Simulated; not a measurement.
# GaPN (quartet): PBE, r2SCAN, PBE0, B3LYP, r2SCAN0 over vertical spin and charge gaps and displaced geometries, cc-pVDZ, part 2 of 3

Gaussian basis; cc-pVDZ, all electrons in the functionals.

## 17. PBE0, charge 0, doublet

in.yaml

```yaml
crystal:
  periodic: [false, false, false]
  atoms:
    - {symbol: Ga, position_ang: [0.000000, 0.093764, 0.821607]}
    - {symbol: P, position_ang: [0.000000, 0.284432, -1.589191]}
    - {symbol: N, position_ang: [0.000000, -1.095724, -0.575558]}
basis:
  gaussian: {orbitals: cc-pVDZ}
magnetization: {spin_polarized: true, initial_magnetization: 1}
hamiltonian: {xc: {name: PBE0}}
output: {forces: true, orbitals: {seedname: orbitals}}
```

Started as:

```bash
> dft run in.yaml --threads 1 --pin off --events-out ev --progress --plain --max-ram 2393MiB
```

Output:

```text
Functional definition: PBE0
  name "PBE0"
  cite "Adamo & Barone, J. Chem. Phys. 110, 6158 (1999) doi:10.1063/1.478522"
  cite "Perdew, Burke & Ernzerhof, Phys. Rev. Lett. 77, 3865 (1996) doi:10.1103/PhysRevLett.77.3865"
  parent pbe
  parameter a = 0.25
  parameter kappa = 0.804
  parameter beta = 0.06672455060314922
  exchange = (1 - a)*pbe_x(kappa = kappa, mu = beta*pi^2/3) + a*exact_x
  correlation = pbe_c(beta = beta)
652 factors; integrals over basis functions are off by at most 9.4e-4 eV
mean field evaluation 1: about -63132.5313 eV, gradient 4.4e1 eV
mean field evaluation 2: about -63057.2486 eV, gradient 1.0e2 eV
mean field evaluation 4: about -63141.5613 eV, gradient 4.8e0 eV
mean field evaluation 8: about -63141.7584 eV, gradient 2.0e-1 eV
mean field evaluation 16: about -63141.8323 eV, gradient 9.6e-3 eV
mean field evaluation 32: about -63140.7571 eV, gradient 5.0e0 eV
mean field -63141.83231213 eV, -2320.4195383996 hartree, gradient 2.1e-5 eV, S^2 0.756521; 4 other end points of the search recorded, 0 dependent functions left out
the calculation of the forces begins
reference -63141.83233446 eV, -2320.4195392203 hartree; 27, 26 occupied and 32, 33 virtual orbitals, 652 factors
Total energy: -63141.83233446 eV, -2320.4195392203 hartree
Atom 0 at     0.000000     0.093764     0.821607 Å, force     0.000000     1.572574     3.871039 eV/Å
Atom 1 at     0.000000     0.284432    -1.589191 Å, force     0.000000    -3.770870     1.025153 eV/Å
Atom 2 at     0.000000    -1.095724    -0.575558 Å, force    -0.000000     2.198296    -4.896192 eV/Å
Dipole moment:    -0.000000     0.200948    -0.273189 e Å
```

Run time: 6.5 s. Hardware: 1 thread of Arm Neoverse V2, shared host.

From the report: ⟨S²⟩ of the determinant 0.757 (pure doublet: 0.75).

From charge 0, quartet: -1.268 eV.

Orbitals, density, ELF and potential are computed afterwards from the orbital file.

Frontier orbitals at PBE0/cc-pVDZ (alpha spin), with the share of their density that lies nearest to each atom:

```csv
orbital,energy (eV),lies on
HOMO-1,-6.60,P2 38 %; N3 38 %; Ga1 24 %
HOMO,-6.45,Ga1 65 %; P2 29 %; N3 6 %
LUMO,-3.41,P2 63 %; N3 34 %
```

ELF in a plane through or near 3 of the atoms.

Values, 10 rows by 14 columns:
```
0.00 0.00 0.00 0.00 0.00 0.00 0.00 0.00 0.00 0.00 0.00 0.00 0.00 0.00
0.00 0.00 0.00 0.00 0.00 0.02 0.11 0.12 0.03 0.00 0.00 0.00 0.00 0.00
0.00 0.00 0.00 0.00 0.03 0.41 0.78 0.77 0.46 0.07 0.01 0.02 0.01 0.00
0.00 0.02 0.16 0.12 0.16 0.65 0.87 0.77 0.79 0.22 0.18 0.40 0.38 0.03
0.01 0.32 0.72 0.74 0.66 0.69 0.74 0.66 0.44 0.16 0.29 0.65 0.94 0.49
0.03 0.54 0.92 0.93 0.27 0.71 0.42 0.33 0.45 0.69 0.27 0.54 0.98 0.84
0.01 0.40 0.87 0.95 0.45 0.23 0.71 0.36 0.19 0.41 0.34 0.77 0.99 0.81
0.00 0.08 0.45 0.78 0.88 0.92 0.78 0.27 0.43 0.66 0.90 0.98 0.96 0.42
0.00 0.00 0.04 0.19 0.35 0.45 0.22 0.05 0.22 0.76 0.91 0.82 0.35 0.02
0.00 0.00 0.00 0.00 0.01 0.01 0.00 0.00 0.01 0.07 0.07 0.03 0.00 0.00
```
The map spans 7.7 Å across and 6.9 Å up, centred on the molecule. Atoms in the plane (x, y in Å): Ga1 (1.3, -0.4), P2 (-1.2, -0.5), N3 (-0.1, 0.9).

On the surface of density 0.002 e/bohr³ the electrostatic potential runs from -1.02 V near N3 to 1.34 V near P2.

The spin density lies nearest to P2 57 %; N3 30 %; Ga1 14 %.

## 18. PBE0, charge 0, sextet

in.yaml, as its differences from that of step 17:

```diff
@@ -8,4 +8,4 @@
   gaussian: {orbitals: cc-pVDZ}
-magnetization: {spin_polarized: true, initial_magnetization: 1}
+magnetization: {spin_polarized: true, initial_magnetization: 5}
 hamiltonian: {xc: {name: PBE0}}
-output: {forces: true, orbitals: {seedname: orbitals}}
+output: {orbitals: {seedname: orbitals}}
```

Launched as before.

Output, shortened:

```text
Functional definition: PBE0
  name "PBE0"
  cite "Adamo & Barone, J. Chem. Phys. 110, 6158 (1999) doi:10.1063/1.478522"
  cite "Perdew, Burke & Ernzerhof, Phys. Rev. Lett. 77, 3865 (1996) doi:10.1103/PhysRevLett.77.3865"
  parent pbe
[...]
652 factors; integrals over basis functions are off by at most 9.4e-4 eV
[...]
mean field -63136.62163096 eV, -2320.2280493988 hartree, gradient 6.9e-6 eV, S^2 8.763762; 2 other end points of the search recorded, 0 dependent functions left out
reference -63136.62165628 eV, -2320.2280503291 hartree; 29, 24 occupied and 30, 35 virtual orbitals, 652 factors
Total energy: -63136.62165628 eV, -2320.2280503291 hartree
```

Wall time 8 s (1 thread of Arm Neoverse V2, shared host).

From the report: ⟨S²⟩ of the determinant 8.764 (pure sextet: 8.75).

From charge 0, quartet: +3.943 eV.

Orbitals, density, ELF and potential are computed afterwards from the orbital file.

Frontier orbitals at PBE0/cc-pVDZ (alpha spin), with the share of their density that lies nearest to each atom:

```csv
orbital,energy (eV),lies on
HOMO-1,-6.79,P2 75 %; N3 23 %
HOMO,-3.86,Ga1 86 %; N3 9 %
LUMO,-1.02,Ga1 72 %; P2 21 %; N3 8 %
```

ELF in a plane through or near 3 of the atoms.

Values, 10 rows by 14 columns:
```
0.00 0.00 0.00 0.00 0.00 0.00 0.00 0.00 0.00 0.00 0.00 0.00 0.00 0.00
0.00 0.00 0.00 0.00 0.00 0.02 0.11 0.13 0.03 0.00 0.00 0.00 0.00 0.00
0.00 0.00 0.00 0.00 0.02 0.40 0.77 0.78 0.48 0.08 0.00 0.00 0.00 0.00
0.00 0.01 0.09 0.07 0.11 0.61 0.85 0.77 0.79 0.27 0.07 0.04 0.01 0.00
0.00 0.17 0.54 0.65 0.60 0.71 0.79 0.62 0.45 0.15 0.16 0.18 0.11 0.01
0.02 0.33 0.81 0.88 0.26 0.71 0.42 0.35 0.44 0.69 0.26 0.22 0.28 0.03
0.01 0.23 0.71 0.88 0.40 0.23 0.69 0.42 0.18 0.41 0.19 0.30 0.28 0.03
0.00 0.04 0.25 0.56 0.72 0.81 0.74 0.36 0.18 0.20 0.27 0.27 0.07 0.01
0.00 0.00 0.02 0.08 0.17 0.27 0.22 0.07 0.04 0.05 0.04 0.02 0.00 0.00
0.00 0.00 0.00 0.00 0.00 0.01 0.01 0.00 0.00 0.00 0.00 0.00 0.00 0.00
```
The map spans 7.7 Å across and 6.9 Å up, centred on the molecule. Atoms in the plane (x, y in Å): Ga1 (1.3, -0.4), P2 (-1.2, -0.5), N3 (-0.1, 0.9).

On the surface of density 0.002 e/bohr³ the electrostatic potential runs from -0.61 V near N3 to 1.61 V near Ga1.

The spin density lies nearest to Ga1 36 %; P2 33 %; N3 31 %.

## 19. PBE0, charge 1, triplet

in.yaml, as its differences from that of step 18:

```diff
@@ -8,3 +8,4 @@
   gaussian: {orbitals: cc-pVDZ}
-magnetization: {spin_polarized: true, initial_magnetization: 5}
+total_charge: 1
+magnetization: {spin_polarized: true, initial_magnetization: 2}
 hamiltonian: {xc: {name: PBE0}}
```

The command is unchanged.

Output, shortened:

```text
Functional definition: PBE0
  name "PBE0"
  cite "Adamo & Barone, J. Chem. Phys. 110, 6158 (1999) doi:10.1063/1.478522"
  cite "Perdew, Burke & Ernzerhof, Phys. Rev. Lett. 77, 3865 (1996) doi:10.1103/PhysRevLett.77.3865"
  parent pbe
[...]
652 factors; integrals over basis functions are off by at most 9.4e-4 eV
[...]
mean field -63133.51193088 eV, -2320.1137700285 hartree, gradient 6.0e-5 eV, S^2 2.011154; 4 other end points of the search recorded, 0 dependent functions left out
reference -63133.51195497 eV, -2320.1137709136 hartree; 27, 25 occupied and 32, 34 virtual orbitals, 652 factors
Total energy: -63133.51195497 eV, -2320.1137709136 hartree
```

It took 8 s on 1 thread of Arm Neoverse V2, shared host.

From the report: ⟨S²⟩ of the determinant 2.011 (pure triplet: 2.00).

From charge 0, quartet: +7.052 eV.

## 20. PBE0, charge 1, quintet

in.yaml, as its differences from that of step 19:

```diff
@@ -9,3 +9,3 @@
 total_charge: 1
-magnetization: {spin_polarized: true, initial_magnetization: 2}
+magnetization: {spin_polarized: true, initial_magnetization: 4}
 hamiltonian: {xc: {name: PBE0}}
```

Same command.

Output, shortened:

```text
Functional definition: PBE0
  name "PBE0"
  cite "Adamo & Barone, J. Chem. Phys. 110, 6158 (1999) doi:10.1063/1.478522"
  cite "Perdew, Burke & Ernzerhof, Phys. Rev. Lett. 77, 3865 (1996) doi:10.1103/PhysRevLett.77.3865"
  parent pbe
[...]
652 factors; integrals over basis functions are off by at most 9.4e-4 eV
[...]
mean field -63130.71161251 eV, -2320.0108602266 hartree, gradient 6.3e-6 eV, S^2 6.016368; 2 other end points of the search recorded, 0 dependent functions left out
reference -63130.71163828 eV, -2320.0108611734 hartree; 28, 24 occupied and 31, 35 virtual orbitals, 652 factors
Total energy: -63130.71163828 eV, -2320.0108611734 hartree
```

Wall time 10 s (1 thread of Arm Neoverse V2, shared host).

From the report: ⟨S²⟩ of the determinant 6.016 (pure quintet: 6.00).

From charge 0, quartet: +9.853 eV.

## 21. PBE0, displaced geometry v1

in.yaml

```yaml
crystal:
  periodic: [false, false, false]
  atoms:
    - {symbol: Ga, position_ang: [-0.005530, 0.092852, 0.831184]}
    - {symbol: P, position_ang: [-0.006363, 0.267378, -1.590767]}
    - {symbol: N, position_ang: [0.041601, -1.053468, -0.619747]}
basis:
  gaussian: {orbitals: cc-pVDZ}
magnetization: {spin_polarized: true, initial_magnetization: 3}
hamiltonian: {xc: {name: PBE0}}
output: {forces: true, orbitals: {seedname: orbitals}}
```

Same command.

Output:

```text
Functional definition: PBE0
  name "PBE0"
  cite "Adamo & Barone, J. Chem. Phys. 110, 6158 (1999) doi:10.1063/1.478522"
  cite "Perdew, Burke & Ernzerhof, Phys. Rev. Lett. 77, 3865 (1996) doi:10.1103/PhysRevLett.77.3865"
  parent pbe
  parameter a = 0.25
  parameter kappa = 0.804
  parameter beta = 0.06672455060314922
  exchange = (1 - a)*pbe_x(kappa = kappa, mu = beta*pi^2/3) + a*exact_x
  correlation = pbe_c(beta = beta)
652 factors; integrals over basis functions are off by at most 9.8e-4 eV
mean field evaluation 1: about -63131.9978 eV, gradient 4.1e1 eV
mean field evaluation 2: about -63044.8206 eV, gradient 1.0e2 eV
mean field evaluation 4: about -63140.0788 eV, gradient 5.6e0 eV
mean field evaluation 8: about -63140.4248 eV, gradient 3.4e-1 eV
mean field evaluation 16: about -63140.4274 eV, gradient 1.9e-3 eV
mean field evaluation 32: about -63140.4274 eV, gradient 5.5e-5 eV
mean field -63140.42744853 eV, -2320.3679106145 hartree, gradient 5.5e-5 eV, S^2 3.768442; 4 other end points of the search recorded, 0 dependent functions left out
the calculation of the forces begins
reference -63140.42747219 eV, -2320.3679114841 hartree; 28, 25 occupied and 31, 34 virtual orbitals, 652 factors
Total energy: -63140.42747219 eV, -2320.3679114841 hartree
Atom 0 at    -0.005530     0.092852     0.831184 Å, force     0.004144    -0.104246    -0.072875 eV/Å
Atom 1 at    -0.006363     0.267378    -1.590767 Å, force    -0.087721     2.419073    -1.829644 eV/Å
Atom 2 at     0.041601    -1.053468    -0.619747 Å, force     0.083577    -2.314826     1.902519 eV/Å
Dipole moment:    -0.012084     0.273461     0.696522 e Å
```

Wall time 4.9 s (1 thread of Arm Neoverse V2, shared host).

From the report: ⟨S²⟩ of the determinant 3.768 (pure quartet: 3.75).

From charge 0, quartet: +0.137 eV.

The fields below are evaluated on a grid from the run's orbitals.

Frontier orbitals at PBE0/cc-pVDZ (alpha spin), with the share of their density that lies nearest to each atom:

| orbital | energy (eV) | lies on |
| --- | --- | --- |
| HOMO | -4.55 | P2 69 %; N3 28 % |
| LUMO | -1.87 | Ga1 84 %; N3 12 % |

ELF in a plane through or near 3 of the atoms.

Ten even steps from '0' (0.00) to '9' (0.92):
```
0000000000000000000000000000
0000000000000000000000000000
0000000000111111112211000000
0000001122222222334554310000
0000123556665445566788863100
0001356788887665544568997300
0013689964468764322235799720
0024799725426663234323699840
0025899447823542277842589951
0025799624325542377742479841
0014688742378764136522479830
0002344445784237632223687410
0000111124774228753234665200
0000000013787789853233432000
0000000002689998632100000000
0000000001478886421000000000
0000000000123332100000000000
0000000000001110000000000000
0000000000000000000000000000
0000000000000000000000000000
```
The map spans 7.8 Å across and 6.8 Å up, centred on the molecule. Atoms in the plane (x, y in Å): Ga1 (1.3, 0.3), P2 (-1.1, 0.5), N3 (-0.2, -0.8).

log10 of the density (e/Å³) in the same plane.

Ten even steps from '0' (-4.0) to '9' (2.1):
```
0000000011111111111111000000
0000001111111111111111110000
0001122223333222222222211100
0011223333333333333333222110
0112334444444444444443332211
0123344555555444445444433221
1223445566665555556655443322
1233455667766555677765544322
1233455679976556789876544322
1233455668866666789976544322
1223445566666666678765543322
1123344555677776666555443221
0122334445678877655544433221
0012233345567776654443332211
0001122334556665544333222110
0000011233445554443322211100
0000000122333333322211110000
0000000011222222221110000000
0000000000011111100000000000
0000000000000000000000000000
```
The map spans 7.8 Å across and 6.8 Å up, centred on the molecule. Atoms in the plane (x, y in Å): Ga1 (1.3, 0.3), P2 (-1.1, 0.5), N3 (-0.2, -0.8).

On the surface of density 0.002 e/bohr³ the electrostatic potential runs from -1.38 V near N3 to 2.23 V near Ga1.

The spin density lies nearest to P2 41 %; Ga1 30 %; N3 29 %.

## 22. PBE0, displaced geometry v2

in.yaml

```yaml
crystal:
  periodic: [false, false, false]
  atoms:
    - {symbol: Ga, position_ang: [0.055298, 0.094440, 0.818059]}
    - {symbol: P, position_ang: [-0.109576, 0.293482, -1.581145]}
    - {symbol: N, position_ang: [-0.032955, -1.119098, -0.575692]}
basis:
  gaussian: {orbitals: cc-pVDZ}
magnetization: {spin_polarized: true, initial_magnetization: 3}
hamiltonian: {xc: {name: PBE0}}
output: {orbitals: {seedname: orbitals}}
```

Launched as before.

Output, shortened:

```text
Functional definition: PBE0
  name "PBE0"
  cite "Adamo & Barone, J. Chem. Phys. 110, 6158 (1999) doi:10.1063/1.478522"
  cite "Perdew, Burke & Ernzerhof, Phys. Rev. Lett. 77, 3865 (1996) doi:10.1103/PhysRevLett.77.3865"
  parent pbe
[...]
652 factors; integrals over basis functions are off by at most 9.1e-4 eV
[...]
mean field -63140.58013942 eV, -2320.3735219013 hartree, gradient 4.0e-5 eV, S^2 3.775043; 1 other end points of the search recorded, 0 dependent functions left out
reference -63140.58016312 eV, -2320.3735227723 hartree; 28, 25 occupied and 31, 34 virtual orbitals, 652 factors
Total energy: -63140.58016312 eV, -2320.3735227723 hartree
```

It took 4 s on 1 thread of Arm Neoverse V2, shared host.

From the report: ⟨S²⟩ of the determinant 3.775 (pure quartet: 3.75).

From charge 0, quartet: -0.016 eV.

## 23. B3LYP, charge 0, quartet

in.yaml

```yaml
crystal:
  periodic: [false, false, false]
  atoms:
    - {symbol: Ga, position_ang: [0.000000, 0.093764, 0.821607]}
    - {symbol: P, position_ang: [0.000000, 0.284432, -1.589191]}
    - {symbol: N, position_ang: [0.000000, -1.095724, -0.575558]}
basis:
  gaussian: {orbitals: cc-pVDZ}
magnetization: {spin_polarized: true, initial_magnetization: 3}
hamiltonian: {xc: {name: B3LYP}}
```

Launched as before.

Output, shortened:

```text
Functional definition: B3LYP
  name "B3LYP"
  cite "Stephens, Devlin, Chabalowski & Frisch, J. Phys. Chem. 98, 11623 (1994) doi:10.1021/j100096a001"
  cite "Becke, Phys. Rev. A 38, 3098 (1988) doi:10.1103/PhysRevA.38.3098"
  cite "Lee, Yang & Parr, Phys. Rev. B 37, 785 (1988) doi:10.1103/PhysRevB.37.785"
  cite "Vosko, Wilk & Nusair, Can. J. Phys. 58, 1200 (1980) doi:10.1139/p80-159"
[...]
652 factors; integrals over basis functions are off by at most 9.4e-4 eV
[...]
mean field -63154.35653663 eV, -2320.8797951607 hartree, gradient 3.4e-5 eV, S^2 3.769725; 1 other end points of the search recorded, 0 dependent functions left out
reference -63154.35673273 eV, -2320.8798023674 hartree; 28, 25 occupied and 31, 34 virtual orbitals, 652 factors
Total energy: -63154.35673273 eV, -2320.8798023674 hartree
```

Run time: 3.9 s. Hardware: 1 thread of Arm Neoverse V2, shared host.

From the report: ⟨S²⟩ of the determinant 3.770 (pure quartet: 3.75).

## 24. B3LYP, charge 0, doublet

in.yaml, as its differences from that of step 23:

```diff
@@ -8,3 +8,3 @@
   gaussian: {orbitals: cc-pVDZ}
-magnetization: {spin_polarized: true, initial_magnetization: 3}
+magnetization: {spin_polarized: true, initial_magnetization: 1}
 hamiltonian: {xc: {name: B3LYP}}
```

Launched as before.

Output, shortened:

```text
Functional definition: B3LYP
  name "B3LYP"
  cite "Stephens, Devlin, Chabalowski & Frisch, J. Phys. Chem. 98, 11623 (1994) doi:10.1021/j100096a001"
  cite "Becke, Phys. Rev. A 38, 3098 (1988) doi:10.1103/PhysRevA.38.3098"
  cite "Lee, Yang & Parr, Phys. Rev. B 37, 785 (1988) doi:10.1103/PhysRevB.37.785"
  cite "Vosko, Wilk & Nusair, Can. J. Phys. 58, 1200 (1980) doi:10.1139/p80-159"
[...]
652 factors; integrals over basis functions are off by at most 9.4e-4 eV
[...]
mean field -63155.81752075 eV, -2320.9334853369 hartree, gradient 5.1e-5 eV, S^2 0.754955; 4 other end points of the search recorded, 0 dependent functions left out
reference -63155.81771803 eV, -2320.9334925867 hartree; 27, 26 occupied and 32, 33 virtual orbitals, 652 factors
Total energy: -63155.81771803 eV, -2320.9334925867 hartree
```

It took 4.6 s on 1 thread of Arm Neoverse V2, shared host.

From the report: ⟨S²⟩ of the determinant 0.755 (pure doublet: 0.75).

From charge 0, quartet: -1.461 eV.

## 25. B3LYP, charge 0, sextet

in.yaml, as its differences from that of step 24:

```diff
@@ -8,3 +8,3 @@
   gaussian: {orbitals: cc-pVDZ}
-magnetization: {spin_polarized: true, initial_magnetization: 1}
+magnetization: {spin_polarized: true, initial_magnetization: 5}
 hamiltonian: {xc: {name: B3LYP}}
```

The command is unchanged.

Output, shortened:

```text
Functional definition: B3LYP
  name "B3LYP"
  cite "Stephens, Devlin, Chabalowski & Frisch, J. Phys. Chem. 98, 11623 (1994) doi:10.1021/j100096a001"
  cite "Becke, Phys. Rev. A 38, 3098 (1988) doi:10.1103/PhysRevA.38.3098"
  cite "Lee, Yang & Parr, Phys. Rev. B 37, 785 (1988) doi:10.1103/PhysRevB.37.785"
  cite "Vosko, Wilk & Nusair, Can. J. Phys. 58, 1200 (1980) doi:10.1139/p80-159"
[...]
652 factors; integrals over basis functions are off by at most 9.4e-4 eV
[...]
mean field -63150.16654788 eV, -2320.7258159144 hartree, gradient 1.2e-5 eV, S^2 8.761086; 3 other end points of the search recorded, 0 dependent functions left out
reference -63150.16674454 eV, -2320.7258231415 hartree; 29, 24 occupied and 30, 35 virtual orbitals, 652 factors
Total energy: -63150.16674454 eV, -2320.7258231415 hartree
```

Run time: 8 s. Hardware: 1 thread of Arm Neoverse V2, shared host.

From the report: ⟨S²⟩ of the determinant 8.761 (pure sextet: 8.75).

From charge 0, quartet: +4.190 eV.

## 26. B3LYP, charge 1, triplet

in.yaml, as its differences from that of step 25:

```diff
@@ -8,3 +8,4 @@
   gaussian: {orbitals: cc-pVDZ}
-magnetization: {spin_polarized: true, initial_magnetization: 5}
+total_charge: 1
+magnetization: {spin_polarized: true, initial_magnetization: 2}
 hamiltonian: {xc: {name: B3LYP}}
```

The command is unchanged.

Output, shortened:

```text
Functional definition: B3LYP
  name "B3LYP"
  cite "Stephens, Devlin, Chabalowski & Frisch, J. Phys. Chem. 98, 11623 (1994) doi:10.1021/j100096a001"
  cite "Becke, Phys. Rev. A 38, 3098 (1988) doi:10.1103/PhysRevA.38.3098"
  cite "Lee, Yang & Parr, Phys. Rev. B 37, 785 (1988) doi:10.1103/PhysRevB.37.785"
  cite "Vosko, Wilk & Nusair, Can. J. Phys. 58, 1200 (1980) doi:10.1139/p80-159"
[...]
652 factors; integrals over basis functions are off by at most 9.4e-4 eV
[...]
mean field -63147.35875196 eV, -2320.6226313175 hartree, gradient 4.3e-5 eV, S^2 2.009206; 4 other end points of the search recorded, 0 dependent functions left out
reference -63147.35894638 eV, -2320.6226384623 hartree; 27, 25 occupied and 32, 34 virtual orbitals, 652 factors
Total energy: -63147.35894638 eV, -2320.6226384623 hartree
```

Run time: 7 s. Hardware: 1 thread of Arm Neoverse V2, shared host.

From the report: ⟨S²⟩ of the determinant 2.009 (pure triplet: 2.00).

From charge 0, quartet: +6.998 eV.

## 27. B3LYP, charge 1, quintet

in.yaml, as its differences from that of step 26:

```diff
@@ -9,3 +9,3 @@
 total_charge: 1
-magnetization: {spin_polarized: true, initial_magnetization: 2}
+magnetization: {spin_polarized: true, initial_magnetization: 4}
 hamiltonian: {xc: {name: B3LYP}}
```

The command is unchanged.

Output, shortened:

```text
Functional definition: B3LYP
  name "B3LYP"
  cite "Stephens, Devlin, Chabalowski & Frisch, J. Phys. Chem. 98, 11623 (1994) doi:10.1021/j100096a001"
  cite "Becke, Phys. Rev. A 38, 3098 (1988) doi:10.1103/PhysRevA.38.3098"
  cite "Lee, Yang & Parr, Phys. Rev. B 37, 785 (1988) doi:10.1103/PhysRevB.37.785"
  cite "Vosko, Wilk & Nusair, Can. J. Phys. 58, 1200 (1980) doi:10.1139/p80-159"
[...]
652 factors; integrals over basis functions are off by at most 9.4e-4 eV
[...]
mean field -63144.40274910 eV, -2320.5140002159 hartree, gradient 1.1e-6 eV, S^2 6.012776; 2 other end points of the search recorded, 0 dependent functions left out
reference -63144.40294868 eV, -2320.5140075504 hartree; 28, 24 occupied and 31, 35 virtual orbitals, 652 factors
Total energy: -63144.40294868 eV, -2320.5140075504 hartree
```

Run time: 10 s. Hardware: 1 thread of Arm Neoverse V2, shared host.

From the report: ⟨S²⟩ of the determinant 6.013 (pure quintet: 6.00).

From charge 0, quartet: +9.954 eV.

## 28. B3LYP, displaced geometry v1

in.yaml

```yaml
crystal:
  periodic: [false, false, false]
  atoms:
    - {symbol: Ga, position_ang: [-0.005530, 0.092852, 0.831184]}
    - {symbol: P, position_ang: [-0.006363, 0.267378, -1.590767]}
    - {symbol: N, position_ang: [0.041601, -1.053468, -0.619747]}
basis:
  gaussian: {orbitals: cc-pVDZ}
magnetization: {spin_polarized: true, initial_magnetization: 3}
hamiltonian: {xc: {name: B3LYP}}
```

Same command.

Output, shortened:

```text
Functional definition: B3LYP
  name "B3LYP"
  cite "Stephens, Devlin, Chabalowski & Frisch, J. Phys. Chem. 98, 11623 (1994) doi:10.1021/j100096a001"
  cite "Becke, Phys. Rev. A 38, 3098 (1988) doi:10.1103/PhysRevA.38.3098"
  cite "Lee, Yang & Parr, Phys. Rev. B 37, 785 (1988) doi:10.1103/PhysRevB.37.785"
  cite "Vosko, Wilk & Nusair, Can. J. Phys. 58, 1200 (1980) doi:10.1139/p80-159"
[...]
652 factors; integrals over basis functions are off by at most 9.8e-4 eV
[...]
mean field -63154.20697898 eV, -2320.8742990186 hartree, gradient 3.7e-5 eV, S^2 3.766244; 4 other end points of the search recorded, 0 dependent functions left out
reference -63154.20717413 eV, -2320.8743061903 hartree; 28, 25 occupied and 31, 34 virtual orbitals, 652 factors
Total energy: -63154.20717413 eV, -2320.8743061903 hartree
```

It took 4.3 s on 1 thread of Arm Neoverse V2, shared host.

From the report: ⟨S²⟩ of the determinant 3.766 (pure quartet: 3.75).

From charge 0, quartet: +0.150 eV.

[end of part 2 of 3]
